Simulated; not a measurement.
# AlN: Zr on a Al site, part 2 of 3

What does Zr on a Al site do to the electrons of AlN (F-43m host)? The defect is relaxed in a supercell and its densities are compared with the perfect crystal's.

DFT PBE, scalar-relativistic, plane waves, PAW.

**4. The neutral defect**

input.yaml reads:

```yaml
crystal:
  lattice:
    - [0.0, 6.551981, 6.551981]
    - [6.551981, 0.0, 6.551981]
    - [6.551981, 6.551981, 0.0]
  atoms:
    - { symbol: Zr, position: [-0.0001475628, 1.89155e-05, 0.0002759047], spin: 0.2 }
    - { symbol: Al, position: [0.0005667055, 0.000699429, 0.3375529491] }
    - { symbol: Al, position: [0.000563948, 0.0006999187, 0.6616235152] }
    - { symbol: Al, position: [0.0005657119, 0.3372697256, 0.0009904743] }
    - { symbol: Al, position: [-0.00035841, 0.3334004009, 0.3336955898] }
    - { symbol: Al, position: [0.000573509, 0.3372543683, 0.6616065936] }
    - { symbol: Al, position: [0.0005673345, 0.6613308938, 0.0009969679] }
    - { symbol: Al, position: [0.0005757908, 0.6613201427, 0.3375347841] }
    - { symbol: Al, position: [-0.0001586078, 0.6666653716, 0.6669601824] }
    - { symbol: Al, position: [0.337117058, 0.000705891, 0.0010010935] }
    - { symbol: Al, position: [0.3332637477, -0.0002293298, 0.3337032463] }
    - { symbol: Al, position: [0.3371196557, 0.0006978937, 0.6616159244] }
    - { symbol: Al, position: [0.3332657272, 0.3334085546, 6.6675e-05] }
    - { symbol: Al, position: [0.3332753066, 0.333401501, 0.3336958886] }
    - { symbol: Al, position: [0.3337388144, 0.3338657019, 0.6664133127] }
    - { symbol: Al, position: [0.3371198674, 0.6613288824, 0.0009906415] }
    - { symbol: Al, position: [0.3337439069, 0.6661100198, 0.3341664444] }
    - { symbol: Al, position: [0.3337413339, 0.666111307, 0.6664142312] }
    - { symbol: Al, position: [0.6611829413, 0.0007106232, 0.0010034389] }
    - { symbol: Al, position: [0.6611891318, 0.0007018121, 0.3375439271] }
    - { symbol: Al, position: [0.6665330454, -2.71534e-05, 0.666966508] }
    - { symbol: Al, position: [0.6611865841, 0.3372636915, 0.0009923008] }
    - { symbol: Al, position: [0.6659856806, 0.3338706404, 0.3341630739] }
    - { symbol: Al, position: [0.6659863693, 0.3338705425, 0.6664126241] }
    - { symbol: Al, position: [0.6665351001, 0.6666761454, 0.0002633735] }
    - { symbol: Al, position: [0.6659869166, 0.6661177081, 0.3341663346] }
    - { symbol: Al, position: [0.6665411514, 0.6666652907, 0.666957359] }
    - { symbol: "N", position: [0.2498643737, 0.2499921811, 0.2502911183] }
    - { symbol: "N", position: [0.2499201414, 0.2500406418, 0.5836883296] }
    - { symbol: "N", position: [0.2499124314, 0.2500504307, 0.9167831998] }
    - { symbol: "N", position: [0.249923385, 0.5833910303, 0.2503389505] }
    - { symbol: "N", position: [0.2493727081, 0.5834855148, 0.5837863841] }
    - { symbol: "N", position: [0.2499148631, 0.5833981187, 0.9167807542] }
    - { symbol: "N", position: [0.2499140641, 0.9164828796, 0.2503492961] }
    - { symbol: "N", position: [0.2499113451, 0.916481813, 0.583694565] }
    - { symbol: "N", position: [0.2696558609, 0.9100695583, 0.9103563467], spin: 0.2 }
    - { symbol: "N", position: [0.5832650961, 0.2500466236, 0.250340922] }
    - { symbol: "N", position: [0.5833608701, 0.2495010811, 0.5837841685] }
    - { symbol: "N", position: [0.5832583113, 0.2500546658, 0.9167816109] }
    - { symbol: "N", position: [0.5833638856, 0.5834903926, 0.2497942841] }
    - { symbol: "N", position: [0.5833600644, 0.5834891256, 0.5837854649] }
    - { symbol: "N", position: [0.5836449449, 0.5837859488, 0.9165004136] }
    - { symbol: "N", position: [0.5832538027, 0.9164861434, 0.2503500797] }
    - { symbol: "N", position: [0.5836462671, 0.9162119524, 0.5840696177] }
    - { symbol: "N", position: [0.5836386993, 0.9162220142, 0.916509576] }
    - { symbol: "N", position: [0.9163567506, 0.2500451474, 0.2503407712] }
    - { symbol: "N", position: [0.9163544035, 0.2500446128, 0.5836883531] }
    - { symbol: "N", position: [0.909925258, 0.2698119952, 0.9103469564], spin: 0.2 }
    - { symbol: "N", position: [0.9163541933, 0.583390576, 0.2503434271] }
    - { symbol: "N", position: [0.9160862976, 0.5837775097, 0.5840599003] }
    - { symbol: "N", position: [0.9160771045, 0.5837908728, 0.916501558] }
    - { symbol: "N", position: [0.9099328213, 0.9100623694, 0.270079112], spin: 0.2 }
    - { symbol: "N", position: [0.9160768687, 0.9162109152, 0.584074984] }
    - { symbol: "N", position: [0.9099194288, 0.9100697429, 0.910363949], spin: 0.2 }
magnetization:
  spin_polarized: true
basis:
  ecutwfc: 420
  fft_grid_basis: typed
kpoints:
  mp_grid: { grid: [2, 2, 2] }
hamiltonian:
  xc: pbe
  pseudopotentials: { kind: paw }
scf:
  occupations: { method: gaussian, width: 0.05 }
output:
  forces: true
  stress: false
  eigenvalues: true
  bader: true
  write_density: true
  volumetric_format: npy
  populations: true
```

Started as:

```console
dft run input.yaml --threads 4 --pin off --max-ram 10240MiB --backend cpu --events-out ev --progress --plain --runs-dir out
```

The log of the run:

```text
Warning: at least one further symmetry operation maps every atom of the structure, as the run holds it, onto an atom to within 1.27e-5 (fractional), and is not used: to satisfy it, and what else the atoms miss by up to 2.00e-5, twice crystal.symmetry.tolerance (1.0e-5), an atom would have to move by the tolerance or more, and atoms are only ever moved by less. The run uses 1 unitary operations. The run imposes no operation that its atoms and lattice do not hold. Figures that only the operations left out would make equal are not made equal, and some can differ by far more than the structure misses those operations by: interpolated phonon frequencies and what the tetrahedron methods give by atom among them (crystal.symmetry.tolerance lists what is known). If the more symmetric structure is meant (of a frozen-density pass: in the run whose state it reads), write the positions to more decimals or symmetrise them, or raise the tolerance above 1.31e-5 and check the number of symmetry operations that the run reports. If the atoms are displaced on purpose, the operation is rightly left out
Warning: RAYON_NUM_THREADS=4 ignored (pool sized by the plan → 4); use --threads N
Engine: dft, x86_64-unknown-linux-gnu
Pseudopotentials: kind: paw
Pseudopotential: Zr, paw, valence charge 12, recommended cutoff 420 eV (normal), Zr.paw
Pseudopotential: Al, paw, valence charge 3, recommended cutoff 420 eV (normal), Al.paw
Pseudopotential: N, paw, valence charge 5, recommended cutoff 420 eV (normal), N.paw
Functional definition: PBE
  parameter kappa = 0.804
  parameter beta = 0.06672455060314922
  exchange = pbe_x(kappa = kappa, mu = beta*pi^2/3)
  correlation = pbe_c(beta = beta)
Crystal: 54 atoms, lattice volume = 562.533 Å³
Basis set: ecut = 420 eV, 10969 PW (Γ), exchange–correlation on 128×128×128 points (8 copies of the dense FFT grid, shifted against one another)
Bands: 167, of which v1, the nominal top of the filled ones, is band 113 counted from 1 (112 counted from 0)
Symmetry: 1 space group operations
Space group: P1 (ITA 1), of the structure as read, at distance tolerance 8.3e-5 Å
Magnetic group: BNS 1.1 (UNI 1), of the structure as read, at distance tolerance 8.3e-5 Å
k-points: 8
Non-local potential: Zr, projectors of the file, l = 0: 3, l = 1: 2, l = 2: 2, l = 3: 2
Non-local potential: Al, projectors of the file, l = 0: 2, l = 1: 2, l = 2: 1
Non-local potential: N, projectors of the file, l = 0: 2, l = 1: 2, l = 2: 1
PAW form: soft (Blöchl's): semilocal exchange-correlation on the pseudo side does not see the compensation charge
PAW one-centre angular grid: Zr, 590 points (default); XC on 64 Gauss nodes
PAW one-centre angular grid: Al, 110 points (default); XC on 64 Gauss nodes
PAW one-centre angular grid: N, 110 points (default); XC on 64 Gauss nodes
Initial density: superposition of atomic densities (chi_scale 0.1, normalization cell, long waves kept (reshape's long-wave potential 0.22 eV rms))
Starting moments: Σ|m| = 1 μB on 5 of 54 sites
Initial wavefunctions: pseudopotential atomic-orbital guess
Functional: x = pbe(κ = 0.804, μ = 0.2195149727645171), c = pbe(β = 0.06672455060314922)
SCF iter   1: F=—  HF=-28608.408983 eV  |F-HF|=—  |Δ(HF+E_count)|=         —  Δρ=6.60e-2 (↑6.47e-2 ↓6.60e-2)  dr2=1.22e2  dr2_m=9.14e-2  M=0.002 μB ∫|m|=0.074 μB  β_m=0.30  ethr=3.10e-3  ⟨swp⟩=5.2  Hψ=10359  notcnv=0  defer=447
Mixer restart at iter 1: flushing history
preconditioner: auto → Resta (q_TF=auto, 2.342 Å⁻¹)  ε∞=3.8  [insulator: Δε(μ)=0.179 eV  Ē_g=13.863 eV  σ=0.050 eV  W_gap=0.99  n_scr=112 (ndim 8)  ℏωp=23.1 eV  f_vac=0.000  D(μ)=0.14/eV (n_scr^D=0)  ε∞_Penn≈3.8]
spin=Collinear: Resta preconditioning applied to the charge; magnetization (m = ρ↑ − ρ↓) channel mixes plain (no charge-response kernel on spin).
SCF iter   2: F=—  HF=-28591.572876 eV  |F-HF|=—  |Δ(HF+E_count)|=    1.68e1  Δρ=3.31e-2 (↑3.16e-2 ↓3.31e-2)  dr2=3.15e1  dr2_m=4.00e-2  M=0.177 μB ∫|m|=0.189 μB  β_m=0.43  ethr=3.10e-3  ⟨swp⟩=3.0  Hψ=4929  notcnv=0  defer=787
[... 8 lines left out ...]
SCF iter  11: F=—  HF=-28597.410006 eV  |F-HF|=—  |Δ(HF+E_count)|=   8.39e-8  Δρ=1.91e-6 (↑1.91e-6 ↓1.62e-6)  dr2=4.86e-8  dr2_m=5.13e-9  M=0.248 μB ∫|m|=0.281 μB  β_m=0.75  ethr=3.92e-10  ⟨swp⟩=2.0  Hψ=4274  notcnv=0  defer=766
SCF iter  12: F=—  HF=-28597.410006 eV  |F-HF|=—  |Δ(HF+E_count)|=   7.56e-9  Δρ=7.13e-7 (↑7.13e-7 ↓6.99e-7)  dr2=4.97e-9  dr2_m=9.47e-10  M=0.248 μB ∫|m|=0.281 μB  β_m=0.74  ethr=2.16e-11  ⟨swp⟩=2.0  Hψ=4201  notcnv=0  defer=766
SCF iter  13: F=-28597.410006 eV  HF=-28597.410006 eV  |F-HF|=2.91e-11  |Δ(HF+E_count)|=   3.11e-9  Δρ=2.62e-7 (↑2.05e-7 ↓2.62e-7)  dr2=6.68e-10  dr2_m=1.58e-10  M=0.248 μB ∫|m|=0.282 μB  ethr=2.21e-12  ⟨swp⟩=15.0  Hψ=18309  notcnv=0
SCF 1 converged in 13 iterations: F = -28597.410006 eV  dr2 = 6.68e-10
SCF converged after 13 iterations
Magnetization: 0.2484 μB (112.6242 up, 112.3758 down)
Absolute magnetization: 0.2824 μB (∫|ρ↑−ρ↓|, with the PAW one-centre terms)
Spin contamination: 0.0007 ħ² per cell (⟨S²⟩ above its minimum at these occupations)
Per-site moments (μB) at R_I (Å): [(0.02333911095957196, 0.8419702690236124), (0.0006287238102591442, 0.7694986456712579), (0.0006301433022196784, 0.7695064301713274), (0.0006287150561238438, 0.769495860382686), (0.0006108462122268715, 0.7801693750150845), (0.0006307556355407737, 0.7695019241392176), (0.0006303097323888687, 0.7695102808838366), (0.0006308830892991003, 0.7695083969693771), (1.4688351796355719e-5, 0.7787373544824208), (0.0006290520408085692, 0.7694972401428325), (0.0006109122587097238, 0.7801690019546548), (0.0006306888528201639, 0.7695128530341668), (0.0006109309994197586, 0.7801674689828628), (0.0006112902050467346, 0.7801673638550382), (0.00028595601724413074, 0.779022990584648), (0.0006307005634847354, 0.769508255518518), (0.0002859565136122129, 0.7790234688368718), (0.00028626836750915484, 0.7790196460272119), (0.0006305386779217618, 0.7695133111258142), (0.0006308340366345892, 0.7695101865411512), (1.4780969743944274e-5, 0.7787277382421613), (0.0006306832669208428, 0.7694994793735526), (0.00028594813957694967, 0.7790228454261405), (0.00028624942375725826, 0.7790191432594235), (1.4703845416166285e-5, 0.7787360900939972), (0.00028623161390910787, 0.7790208247892547), (1.4932668531129115e-5, 0.7787305833927165), (0.0006436030771791259, 0.7808913154527463), (-0.0006358585926467627, 0.7783591321449939), (-0.0006343042012962491, 0.7783652128246806), (-0.0006358244583473502, 0.7783741095070964), (0.000882542234311734, 0.7787373544824208), (-0.0006338070165862118, 0.7783681995982588), (-0.0006341684569312464, 0.7783737061849325), (-0.0006336920946179385, 0.7783691459576526), (0.001234563453710611, 0.7779518496134394), (-0.0006356204835388478, 0.7783658990947334), (0.0008822052501890482, 0.7787277382421613), (-0.0006339779480770143, 0.7783633054625916), (0.0008823036497870009, 0.7787360900939972), (0.0008808157596315604, 0.7787305833927165), (0.000427245367600991, 0.7694994793735526), (-0.0006338951698402497, 0.7783650820213528), (0.0004271837856446958, 0.7695101865411512), (0.00042672053547548747, 0.7694972401428325), (-0.000633857526257676, 0.7783690222072734), (-0.0006337277715070108, 0.7783647908377279), (0.0012306641590158361, 0.7779489108254949), (-0.0006338066163172013, 0.7783580775922158), (0.00042739860840353063, 0.7695019241392176), (0.00042664768318611407, 0.769495860382686), (0.0012354176538844353, 0.7779593665358505), (0.0004264064857898919, 0.7694986456712579), (0.0012387129024326322, 0.7779409810216216)]
Free energy (F): -28597.410006 eV
Harris-Foulkes:  -28597.410006 eV  (|F-HF|=2.91e-11)
Internal energy: -28597.402861 eV  (E = F + TS)
E sigma→0 (E₀):  -28597.406433 eV
Entropy (-TS):   -0.007145 eV (-0.132 meV/atom)
Fermi energy:    11.251287 eV
--- Per-component energies (eV) ---
  E_band       = 321.483247
  E_kinetic    = 4632.493141
  E_local      = -6958.078521  (includes V_loc(G=0)·N_el)
  E_nonlocal   = 1569.960196
  E_hartree    = 2433.380306
  E_xc         = -2876.385401
  E_vxc        = -3083.361535  (∫ρ·V_xc dr)
  E_paw        = -18557.650070  (= ΣΔE_a)
  E_vpaw       = -706.293501  (= ΣTr[D̂ρ^β])
  E_aug_tail   = 0.002663  (compensation charges beyond the density's cutoff)
  E_ewald      = -8841.125175
  E_smearing   = -0.007145  (= −TS)
  E_closure    = 0.000000  (closes the sum)
  Σ components = -28597.410006   (vs F -28597.410006, Δ=0.00e0)
--- Forces (eV/Å), atoms counted from 1 ---
  atom   1  Zr    -0.00002091     0.00206548    -0.00027181
  atom   2  Al     0.00011967     0.00045153     0.00150859
  atom   3  Al    -0.00123094    -0.00082662     0.00157373
  atom   4  Al     0.00046567     0.00199407     0.00005756
  atom   5  Al     0.00023817    -0.00059509    -0.00091798
  atom   6  Al    -0.00134699    -0.00060452     0.00068016
  atom   7  Al    -0.00096160     0.00136137    -0.00088364
  atom   8  Al    -0.00075073     0.00090956    -0.00013054
  atom   9  Al    -0.00060314     0.00046280     0.00126131
  atom  10  Al     0.00133578     0.00069404     0.00028311
  atom  11  Al    -0.00076152     0.00050481    -0.00063757
  atom  12  Al    -0.00078279    -0.00106194     0.00083500
  atom  13  Al    -0.00083930    -0.00024189     0.00015240
  atom  14  Al     0.00027261     0.00030724     0.00010737
  atom  15  Al    -0.00003908     0.00020154     0.00070967
  atom  16  Al    -0.00024616     0.00086113    -0.00144799
  atom  17  Al     0.00048871     0.00007093     0.00037807
  atom  18  Al    -0.00039194    -0.00065109     0.00007038
  atom  19  Al     0.00116648    -0.00107373    -0.00135982
  atom  20  Al     0.00076569    -0.00090837    -0.00059825
  atom  21  Al     0.00048862    -0.00083185     0.00070315
  atom  22  Al     0.00066575    -0.00057343    -0.00184937
  atom  23  Al     0.00049326     0.00048495     0.00015877
  atom  24  Al    -0.00031492    -0.00076443    -0.00037346
  atom  25  Al     0.00111793     0.00059924    -0.00069141
  atom  26  Al    -0.00017414    -0.00041612    -0.00080295
  atom  27  Al    -0.00026554    -0.00088850    -0.00019704
  atom  28  N      0.00018195    -0.00031014     0.00014537
  atom  29  N      0.00015410    -0.00071471     0.00001893
  atom  30  N      0.00059922     0.00013951    -0.00001302
  atom  31  N     -0.00027334    -0.00060663    -0.00038092
  atom  32  N      0.00075764    -0.00050646    -0.00056114
  atom  33  N      0.00042249     0.00019980    -0.00041069
  atom  34  N      0.00009543    -0.00048025     0.00031912
  atom  35  N      0.00029496    -0.00014701     0.00027913
  atom  36  N      0.00008064    -0.00001663    -0.00032809
  atom  37  N     -0.00033806    -0.00060973     0.00006488
  atom  38  N     -0.00014265     0.00053475    -0.00045636
  atom  39  N      0.00044236     0.00027703    -0.00002745
  atom  40  N     -0.00044095    -0.00059172     0.00059345
  atom  41  N      0.00063172     0.00070607     0.00068768
  atom  42  N      0.00003492    -0.00004535     0.00064431
  atom  43  N     -0.00002626    -0.00014001     0.00063082
  atom  44  N     -0.00015072     0.00079595    -0.00030322
  atom  45  N     -0.00113671     0.00037946    -0.00008161
  atom  46  N     -0.00008355    -0.00003210     0.00069358
  atom  47  N      0.00004536     0.00029495     0.00057691
  atom  48  N      0.00019126    -0.00013254     0.00033012
  atom  49  N     -0.00037728     0.00008489     0.00052958
  atom  50  N      0.00098633    -0.00003803    -0.00023534
  atom  51  N     -0.00009873    -0.00046065    -0.00013479
  atom  52  N     -0.00000767    -0.00014845     0.00009496
  atom  53  N     -0.00005390     0.00016166    -0.00094826
  atom  54  N     -0.00068286    -0.00012849    -0.00004297
  max |Σ_I F_I| component: 5.67e-6 eV/Å
--- Band table (eV; the first three rows and the last of 16) ---
[... 4 lines left out ...]
--- Löwdin populations: 54 sites ---
  site symbol       q [e]    m [muB]
     0     Zr     10.8685     0.0718
     1     Al      1.9487     0.0075
     2     Al      1.9488     0.0075
     3     Al      1.9488     0.0075
     4     Al      1.9403     0.0052
     5     Al      1.9488     0.0075
     6     Al      1.9487     0.0075
     7     Al      1.9488     0.0075
     8     Al      1.9180    -0.0002
     9     Al      1.9487     0.0075
    10     Al      1.9403     0.0052
    11     Al      1.9488     0.0075
    12     Al      1.9403     0.0052
    13     Al      1.9403     0.0052
    14     Al      1.9327     0.0031
    15     Al      1.9488     0.0075
    16     Al      1.9327     0.0031
    17     Al      1.9327     0.0031
    18     Al      1.9488     0.0075
    19     Al      1.9488     0.0075
    20     Al      1.9180    -0.0002
    21     Al      1.9488     0.0075
    22     Al      1.9327     0.0031
    23     Al      1.9327     0.0031
    24     Al      1.9180    -0.0002
    25     Al      1.9327     0.0031
    26     Al      1.9180    -0.0002
    27      N      6.0140     0.0028
    28      N      6.0130    -0.0005
    29      N      6.0130    -0.0005
    30      N      6.0130    -0.0005
    31      N      6.0150     0.0012
    32      N      6.0130    -0.0005
    33      N      6.0130    -0.0005
    34      N      6.0130    -0.0005
    35      N      5.8989     0.0024
    36      N      6.0130    -0.0005
    37      N      6.0150     0.0012
    38      N      6.0130    -0.0005
    39      N      6.0150     0.0012
    40      N      6.0150     0.0012
    41      N      6.0270     0.0017
    42      N      6.0130    -0.0005
    43      N      6.0270     0.0017
    44      N      6.0270     0.0016
    45      N      6.0130    -0.0005
    46      N      6.0130    -0.0005
    47      N      5.8989     0.0024
    48      N      6.0130    -0.0005
    49      N      6.0270     0.0017
    50      N      6.0270     0.0016
    51      N      5.8989     0.0024
    52      N      6.0270     0.0016
    53      N      5.8989     0.0024
  spilling = 0.007686 (of n_electrons = 225.000000)
--- Bader charges: 54 sites ---
  site symbol  charge [e]  shift [e]    m [muB]
     0     Zr      2.1072     0.0019     0.0613
     1     Al      2.4249     0.0013     0.0021
     2     Al      2.4249     0.0013     0.0021
     3     Al      2.4249     0.0013     0.0021
     4     Al      2.4222     0.0012     0.0015
     5     Al      2.4248     0.0013     0.0021
     6     Al      2.4249     0.0013     0.0021
     7     Al      2.4249     0.0013     0.0021
     8     Al      2.4291     0.0013     0.0000
     9     Al      2.4249     0.0013     0.0021
    10     Al      2.4222     0.0012     0.0015
    11     Al      2.4249     0.0013     0.0021
    12     Al      2.4222     0.0012     0.0015
    13     Al      2.4222     0.0012     0.0015
    14     Al      2.4254     0.0012     0.0009
    15     Al      2.4249     0.0013     0.0021
    16     Al      2.4254     0.0012     0.0009
    17     Al      2.4254     0.0012     0.0009
    18     Al      2.4249     0.0013     0.0021
    19     Al      2.4249     0.0013     0.0021
    20     Al      2.4291     0.0013     0.0000
    21     Al      2.4249     0.0013     0.0021
    22     Al      2.4254     0.0012     0.0009
    23     Al      2.4254     0.0012     0.0009
    24     Al      2.4291     0.0013     0.0000
    25     Al      2.4254     0.0012     0.0009
    26     Al      2.4291     0.0013     0.0000
    27      N     -2.4388     0.0012     0.0011
    28      N     -2.4493     0.0012     0.0061
    29      N     -2.4493     0.0012     0.0061
    30      N     -2.4493     0.0012     0.0061
    31      N     -2.4438     0.0013     0.0037
    32      N     -2.4493     0.0012     0.0061
    33      N     -2.4493     0.0012     0.0061
    34      N     -2.4493     0.0012     0.0061
    35      N     -2.2336     0.0004     0.0139
    36      N     -2.4493     0.0012     0.0061
    37      N     -2.4438     0.0013     0.0037
    38      N     -2.4493     0.0012     0.0061
    39      N     -2.4438     0.0013     0.0037
    40      N     -2.4438     0.0013     0.0037
    41      N     -2.4371     0.0014     0.0011
    42      N     -2.4493     0.0012     0.0061
    43      N     -2.4371     0.0014     0.0011
    44      N     -2.4371     0.0014     0.0011
    45      N     -2.4493     0.0012     0.0061
    46      N     -2.4493     0.0012     0.0061
    47      N     -2.2336     0.0004     0.0139
    48      N     -2.4493     0.0012     0.0061
    49      N     -2.4371     0.0014     0.0011
    50      N     -2.4371     0.0014     0.0011
    51      N     -2.2336     0.0004     0.0139
    52      N     -2.4371     0.0014     0.0011
    53      N     -2.2336     0.0004     0.0139
  estimated error of the sums over rays = 6.2e-4 e
```

Wall time 6.4 min (4 threads of Intel Xeon Platinum 8259CL at 2.50GHz (Skylake/Cascade Lake), shared host); peak memory 2.9 GiB.

Density of the defect cell less that of the perfect one in a lattice plane of the grid's cell (edges 9.27 and 9.27 Å, at 0.000 of the third edge), which holds Zr and Al.

Values in e/Å³, 12 rows by 12 columns:
```
 1.56  1.45 -0.23 -0.06  0.03  0.00  0.00  0.00  0.00  0.03 -0.06 -0.23
-0.05  0.04 -0.06 -0.06  0.07  0.01  0.00  0.00  0.00  0.01  0.07 -0.07
 0.00  0.01  0.01  0.00  0.03  0.01  0.00  0.00  0.00  0.00  0.01  0.03
 0.00  0.00  0.00  0.00  0.00  0.00  0.00  0.00  0.00  0.00  0.00  0.00
-0.01  0.00  0.00  0.00  0.00 -0.01  0.00  0.00  0.00  0.00  0.00  0.00
 0.01  0.01  0.00 -0.01  0.00  0.01  0.01  0.00  0.00  0.00  0.00  0.00
-0.01  0.01  0.01  0.00  0.00  0.01  0.01 -0.01 -0.01  0.01  0.01 -0.01
 0.00  0.00  0.01  0.00  0.00  0.00  0.01  0.00  0.00  0.03  0.07  0.03
 0.00  0.00  0.00  0.00  0.00  0.00  0.00  0.00  0.00  0.00 -0.06 -0.06
-0.05  0.01  0.00 -0.01  0.01  0.00  0.00 -0.01  0.00  0.01 -0.06 -0.23
 1.59  0.06  0.01  0.00  0.00  0.01  0.01  0.00  0.00  0.01  0.04  1.47
 2.65  1.57 -0.05  0.00  0.00 -0.01  0.01 -0.01  0.00  0.00 -0.05  1.57
```
Columns run along the first of these edges and rows up along the second, over one cell in 12 and 12 even steps from the bottom left corner. Atoms in the plane (fractional): Zr at (1.00, 0.00), Al at (0.00, 0.34), Al at (0.00, 0.66), Al at (0.34, 0.00), Al at (0.33, 0.33), Al at (0.34, 0.66), Al at (0.66, 0.00), Al at (0.66, 0.34), Al at (0.67, 0.67).

(Part 2 of 3 ends here.)
